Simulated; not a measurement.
# C₅H₇AlClFO₂: one molecule under many settings, part 2 of 2

Gaussian basis; the settings change from run to run. Earlier steps stand in the parts before.

**6. MP2/def2-TZVP**

This run has density fitting with cc-pVTZ-jkfit.

Input file in.yaml:

```yaml
crystal:
  periodic: [false, false, false]
  atoms:
    - {symbol: C, position_ang: [1.571671, -2.084424, -0.519630]}
    - {symbol: C, position_ang: [0.901146, -0.841608, -0.050031]}
    - {symbol: C, position_ang: [-0.375940, -0.505124, -0.497107]}
    - {symbol: C, position_ang: [-1.056131, 0.637036, -0.076651]}
    - {symbol: C, position_ang: [-2.426928, 0.935401, -0.573167]}
    - {symbol: O, position_ang: [-0.572286, 1.488725, 0.743711]}
    - {symbol: Al, position_ang: [1.064893, 1.437814, 1.484570]}
    - {symbol: F, position_ang: [0.937085, 1.297830, 3.122169]}
    - {symbol: Cl, position_ang: [2.255498, 3.000781, 0.742753]}
    - {symbol: O, position_ang: [1.574002, -0.132608, 0.772780]}
    - {symbol: H, position_ang: [0.953525, -2.655380, -1.209173]}
    - {symbol: H, position_ang: [1.824802, -2.700367, 0.346806]}
    - {symbol: H, position_ang: [2.513699, -1.816079, -1.004472]}
    - {symbol: H, position_ang: [-0.866988, -1.167679, -1.194272]}
    - {symbol: H, position_ang: [-2.794224, 0.176904, -1.261169]}
    - {symbol: H, position_ang: [-2.419356, 1.909811, -1.068042]}
    - {symbol: H, position_ang: [-3.103568, 1.018368, 0.280923]}
basis:
  gaussian: {orbitals: def2-TZVP, fitting: {mean_field: cc-pVTZ-jkfit}}
hamiltonian: {xc: {name: HF}}
correlation: {method: mp2}
output: {forces: true}
```

Command:

```bash
$ dft run in.yaml --threads 4 --pin off --events-out ev --progress --plain --max-ram 66560MiB --backend cuda --devices 0, --max-vram 37GiB
```

The program printed (excerpt; [...] marks lines left out):

```text
Functional definition: HF
  name "HF"
  cite "Fock, Z. Phys. 61, 126 (1930) doi:10.1007/BF01340294"
  parent pbe
[...]
1084 factors; integrals over basis functions are off by at most 8.4e-1 eV
[...]
mean field -31143.14559522 eV, -1144.4894910422 hartree, gradient 2.1e-6 eV, S^2 0.000000; 0 other end points of the search recorded, 0 dependent functions left out
18 core orbitals not correlated: weight in the atoms' cores, before any rotation towards them, 1.000 or more for the frozen orbitals, at most 0.000 for the correlated occupied ones
reference -31143.14559522 eV, -1144.4894910422 hartree; 28, 28 occupied and 318, 318 virtual orbitals, 1084 factors
second order -47.58864504 eV of doubles, -0.00000000 eV of singles
[...]
Total energy: -31190.73424027 eV, -1146.2383414908 hartree
Atom 0 at     1.571671    -2.084424    -0.519630 Å, force     0.108051    -0.151945    -0.043439 eV/Å
[...]
Atom 7 at     0.937085     1.297830     3.122169 Å, force    -0.013712    -0.014503     0.197041 eV/Å
Atom 8 at     2.255498     3.000781     0.742753 Å, force     0.059039     0.077159    -0.046706 eV/Å
Atom 9 at     1.574002    -0.132608     0.772780 Å, force     0.282254     0.009524     0.154791 eV/Å
Atom 10 at     0.953525    -2.655380    -1.209173 Å, force     0.009539     0.014716     0.015204 eV/Å
Atom 11 at     1.824802    -2.700367     0.346806 Å, force    -0.022314     0.019871    -0.022745 eV/Å
Atom 12 at     2.513699    -1.816079    -1.004472 Å, force    -0.036628     0.000829     0.006791 eV/Å
Atom 13 at    -0.866988    -1.167679    -1.194272 Å, force     0.010129     0.013629     0.012392 eV/Å
Atom 14 at    -2.794224     0.176904    -1.261169 Å, force     0.011187     0.013711     0.015039 eV/Å
Atom 15 at    -2.419356     1.909811    -1.068042 Å, force     0.010455    -0.034616     0.007030 eV/Å
Atom 16 at    -3.103568     1.018368     0.280923 Å, force     0.025840    -0.015942    -0.021730 eV/Å
Dipole moment:    -0.702157    -0.945728    -0.901838 e Å
```

It took 15 s on 1 × H100 (card shared with other runs) with 4 threads of AMD EPYC 7R13, shared host.

Largest force 0.322 eV/Å, dipole 7.13 D.

**7. PBE0-DH/def2-TZVPD**

Options: a point charge of 0.50 e beside it, the search for lower states set to full.

in.yaml: that of step 6 with these lines changed.

```diff
@@ -21,5 +21,5 @@
 basis:
-  gaussian: {orbitals: def2-TZVP, fitting: {mean_field: cc-pVTZ-jkfit}}
-hamiltonian: {xc: {name: HF}}
-correlation: {method: mp2}
+  gaussian: {orbitals: def2-TZVPD, point_charges: [{charge: 0.50, position_ang: [5.068, -0.882, 0.273]}]}
+hamiltonian: {xc: {name: PBE0-DH}}
+scf: {lower_state_search: full}
 output: {forces: true}
```

Same command.

The program printed (excerpt; [...] marks lines left out):

```text
Functional definition: PBE0-DH
  name "PBE0-DH"
  cite "Brémond & Adamo, J. Chem. Phys. 135, 024106 (2011) doi:10.1063/1.3604569"
  cite "Perdew, Burke & Ernzerhof, Phys. Rev. Lett. 77, 3865 (1996) doi:10.1103/PhysRevLett.77.3865"
[...]
2992 factors; integrals over basis functions are off by at most 7.3e-4 eV
[...]
mean field -31213.82796799 eV, -1147.0870203312 hartree, gradient 6.4e-6 eV, S^2 0.000000; 0 other end points of the search recorded, 0 dependent functions left out
18 core orbitals not correlated: weight in the atoms' cores, before any rotation towards them, 1.000 or more for the frozen orbitals, at most 0.000 for the correlated occupied ones
reference -31213.82800631 eV, -1147.0870217395 hartree; 28, 28 occupied and 411, 411 virtual orbitals, 2992 factors
second order -58.68851048 eV of doubles, -0.00000000 eV of singles
[...]
Atom 7 at     0.937085     1.297830     3.122169 Å, force     0.094634    -0.017745    -0.268346 eV/Å
Atom 8 at     2.255498     3.000781     0.742753 Å, force     0.044201    -0.130602     0.014367 eV/Å
Atom 9 at     1.574002    -0.132608     0.772780 Å, force     0.220197     0.021810     0.018549 eV/Å
Atom 10 at     0.953525    -2.655380    -1.209173 Å, force     0.115917     0.055745     0.065739 eV/Å
Atom 11 at     1.824802    -2.700367     0.346806 Å, force    -0.093137     0.030342    -0.067723 eV/Å
Atom 12 at     2.513699    -1.816079    -1.004472 Å, force    -0.128746    -0.019171    -0.067289 eV/Å
Atom 13 at    -0.866988    -1.167679    -1.194272 Å, force     0.053184     0.070453     0.078853 eV/Å
Atom 14 at    -2.794224     0.176904    -1.261169 Å, force     0.042698     0.079088     0.075547 eV/Å
Atom 15 at    -2.419356     1.909811    -1.068042 Å, force     0.015212    -0.100354     0.057134 eV/Å
Atom 16 at    -3.103568     1.018368     0.280923 Å, force     0.087133    -0.012292    -0.078742 eV/Å
Dipole moment:    -1.007622    -0.870926    -0.941805 e Å
```

Run time: 26 s. Hardware: 1 × H100 (card shared with other runs) with 4 threads of AMD EPYC 7R13, shared host; peak host memory 3.6 GiB.

Largest force 0.512 eV/Å, dipole 7.83 D.

**8. BHLYP/cc-pVTZ-DK**

This run has charge -1, multiplicity 2, D3(BJ) dispersion.

in.yaml: that of step 7 with these lines changed.

```diff
@@ -21,5 +21,5 @@
 basis:
-  gaussian: {orbitals: def2-TZVPD, point_charges: [{charge: 0.50, position_ang: [5.068, -0.882, 0.273]}]}
-hamiltonian: {xc: {name: PBE0-DH}}
-scf: {lower_state_search: full}
-output: {forces: true}
+  gaussian: {orbitals: cc-pVTZ-DK}
+total_charge: -1
+magnetization: {spin_polarized: true, initial_magnetization: 1}
+hamiltonian: {xc: {name: BHLYP}, dispersion: d3bj}
```

The command is unchanged.

The program printed:

```text
Functional definition: BHLYP
  name "BHLYP"
  cite "Becke, J. Chem. Phys. 98, 1372 (1993) doi:10.1063/1.464304"
  cite "Becke, Phys. Rev. A 38, 3098 (1988) doi:10.1103/PhysRevA.38.3098"
  cite "Lee, Yang & Parr, Phys. Rev. B 37, 785 (1988) doi:10.1103/PhysRevB.37.785"
  parameter a = 0.5
  exchange = (1 - a)*b88_x + a*exact_x
  correlation = lyp_c
2591 factors; their error is unknown
mean field evaluation 1: about -31287.1940 eV, gradient 4.2e1 eV
mean field evaluation 2: about -31289.2354 eV, gradient 3.8e1 eV
mean field evaluation 4: about -31294.2690 eV, gradient 2.0e0 eV
mean field evaluation 8: about -31294.2989 eV, gradient 1.6e-1 eV
mean field evaluation 16: about -31294.5985 eV, gradient 3.9e-4 eV
mean field -31294.59848273 eV, -1150.0552819997 hartree, gradient 4.7e-5 eV, S^2 0.798659; 0 other end points of the search recorded, 0 dependent functions left out
reference -31294.59874323 eV, -1150.0552915729 hartree; 47, 46 occupied and 359, 360 virtual orbitals, 2591 factors
Total energy: -31295.24631357 eV, -1150.0790893440 hartree
Relativity: scalar
```

It took 15 s on 1 × H100 (card shared with other runs) with 4 threads of AMD EPYC 7R13, shared host.

⟨S²⟩ 0.799.

**9. r2SCAN/x2c-TZVPPall**

in.yaml: that of step 8 with these lines changed.

```diff
@@ -21,5 +21,3 @@
 basis:
-  gaussian: {orbitals: cc-pVTZ-DK}
-total_charge: -1
-magnetization: {spin_polarized: true, initial_magnetization: 1}
-hamiltonian: {xc: {name: BHLYP}, dispersion: d3bj}
+  gaussian: {orbitals: x2c-TZVPPall}
+hamiltonian: {xc: {name: r2SCAN}}
```

The command is unchanged.

The program printed:

```text
Functional definition: r2SCAN
  name "r2SCAN"
  cite "Furness, Kaplan, Ning, Perdew & Sun, J. Phys. Chem. Lett. 11, 8208 (2020) doi:10.1021/acs.jpclett.0c02405"
  cite "Furness, Kaplan, Ning, Perdew & Sun, J. Phys. Chem. Lett. 11, 9248 (2020) doi:10.1021/acs.jpclett.0c03077"
  parent r2scan
  parameter k0 = 0.174
  parameter k1 = 0.065
  parameter a1 = 4.9479
  exchange = r2scan_x(k0 = k0, k1 = k1, a1 = a1)
  correlation = r2scan_c
2335 factors; their error is unknown
mean field evaluation 1: about -31275.8898 eV, gradient 9.5e1 eV
mean field evaluation 2: about -31261.9177 eV, gradient 1.3e2 eV
mean field evaluation 4: about -31292.8647 eV, gradient 7.3e0 eV
mean field evaluation 8: about -31292.9937 eV, gradient 3.6e-1 eV
mean field evaluation 16: about -31292.9448 eV, gradient 2.6e-3 eV
mean field -31292.94484394 eV, -1149.9945118949 hartree, gradient 8.1e-6 eV, S^2 0.000000; 0 other end points of the search recorded, 0 dependent functions left out
reference -31292.94486120 eV, -1149.9945125294 hartree; 46, 46 occupied and 384, 384 virtual orbitals, 2335 factors
Total energy: -31292.94486120 eV, -1149.9945125294 hartree
Relativity: scalar
```

It took 15 s on 1 × H100 (card shared with other runs) with 4 threads of AMD EPYC 7R13, shared host.

**10. CAM-B3LYP/aug-cc-pVDZ**

Options: D3(BJ) with three-body dispersion.

in.yaml: that of step 9 with these lines changed.

```diff
@@ -21,3 +21,4 @@
 basis:
-  gaussian: {orbitals: x2c-TZVPPall}
-hamiltonian: {xc: {name: r2SCAN}}
+  gaussian: {orbitals: aug-cc-pVDZ}
+hamiltonian: {xc: {name: CAM-B3LYP}, dispersion: d3bjatm}
+output: {forces: true}
```

Launched as before.

The program printed (excerpt; [...] marks lines left out):

```text
Functional definition: CAM-B3LYP
  name "CAM-B3LYP"
  cite "Yanai, Tew & Handy, Chem. Phys. Lett. 393, 51 (2004) doi:10.1016/j.cplett.2004.06.011"
  cite "Iikura, Tsuneda, Yanai & Hirao, J. Chem. Phys. 115, 3540 (2001) doi:10.1063/1.1383587"
  cite "Becke, Phys. Rev. A 38, 3098 (1988) doi:10.1103/PhysRevA.38.3098"
  cite "Lee, Yang & Parr, Phys. Rev. B 37, 785 (1988) doi:10.1103/PhysRevB.37.785"
  cite "Vosko, Wilk & Nusair, Can. J. Phys. 58, 1200 (1980) doi:10.1139/p80-159"
[...]
  # Exact exchange under (alpha + beta erf(omega r))/r, Becke's under what is left of 1/r.
[...]
2965 factors; integrals over basis functions are off by at most 5.7e-4 eV
1230 factors; integrals over basis functions are off by at most 8.6e-6 eV
[...]
Atom 7 at     0.937085     1.297830     3.122169 Å, force    -0.055895    -0.061190     0.710626 eV/Å
Atom 8 at     2.255498     3.000781     0.742753 Å, force     0.245687     0.322343    -0.154624 eV/Å
Atom 9 at     1.574002    -0.132608     0.772780 Å, force     0.245662    -0.100979     0.059355 eV/Å
Atom 10 at     0.953525    -2.655380    -1.209173 Å, force    -0.113230    -0.085873    -0.113458 eV/Å
Atom 11 at     1.824802    -2.700367     0.346806 Å, force     0.026307    -0.089712     0.135425 eV/Å
Atom 12 at     2.513699    -1.816079    -1.004472 Å, force     0.134784     0.050668    -0.077493 eV/Å
Atom 13 at    -0.866988    -1.167679    -1.194272 Å, force    -0.082228    -0.111020    -0.120290 eV/Å
Atom 14 at    -2.794224     0.176904    -1.261169 Å, force    -0.049629    -0.133363    -0.113057 eV/Å
Atom 15 at    -2.419356     1.909811    -1.068042 Å, force     0.012714     0.143032    -0.079082 eV/Å
Atom 16 at    -3.103568     1.018368     0.280923 Å, force    -0.095571     0.002294     0.134204 eV/Å
Dipole moment:    -0.724229    -0.975580    -0.937574 e Å
```

Wall time 19 s (1 × H100 (card shared with other runs) with 4 threads of AMD EPYC 7R13, shared host).

Largest force 0.715 eV/Å, dipole 7.37 D.

**11. The runs in one table**

```tsv
level	charge	multiplicity	geometry	functions	energy (eV)	time
revPBE0/def2-TZVP	0	1	relaxed	364	-31234.331	15 s
B97M-V/6-31++G**	0	1	relaxed	240	-31230.227	15 s
PBE0-DH/def2-mTZVPP	1	2	scaled	251	-31203.394	56 s
SVWN5/STO-3G	0	3	relaxed	65	-30690.166	0.85 s
MP2/def2-TZVP	0	1	relaxed	364	-31190.734	15 s
PBE0-DH/def2-TZVPD	0	1	relaxed, point charge	457	-31221.164	26 s
BHLYP/cc-pVTZ-DK	-1	2	relaxed	406	-31295.246	15 s
r2SCAN/x2c-TZVPPall	0	1	relaxed	430	-31292.945	15 s
CAM-B3LYP/aug-cc-pVDZ	0	1	relaxed	301	-31234.328	19 s
```

**12. Outcome**

This closing draws on all 2 parts.

```
                                         quantity                      value
                                             runs                          9
                                         quickest       SVWN5/STO-3G, 0.85 s
                                          slowest  PBE0-DH/def2-mTZVPP, 56 s
spread of total energies, same state and geometry                   102.2 eV
                  dipole, same state and geometry             7.13 to 7.37 D
```

What this shows: Run time spans a factor of 66, from SVWN5/STO-3G to PBE0-DH/def2-mTZVPP. The jobs differ in tasks and options as well as level. The totals spread over 102 eV; they can't be compared across methods or bases. Some of these runs are scalar-relativistic and others not, which shifts the totals of all-electron atoms past neon by eV; core potentials, where a basis has them, take the core out of the total altogether. At the PBE0-D4/def2-TZVP geometry and in the same state, runs without warnings or point charges leave forces up to 0.72 eV/Å (CAM-B3LYP/aug-cc-pVDZ). At that geometry and state the dipole changes by 3 % between the lowest and highest value.
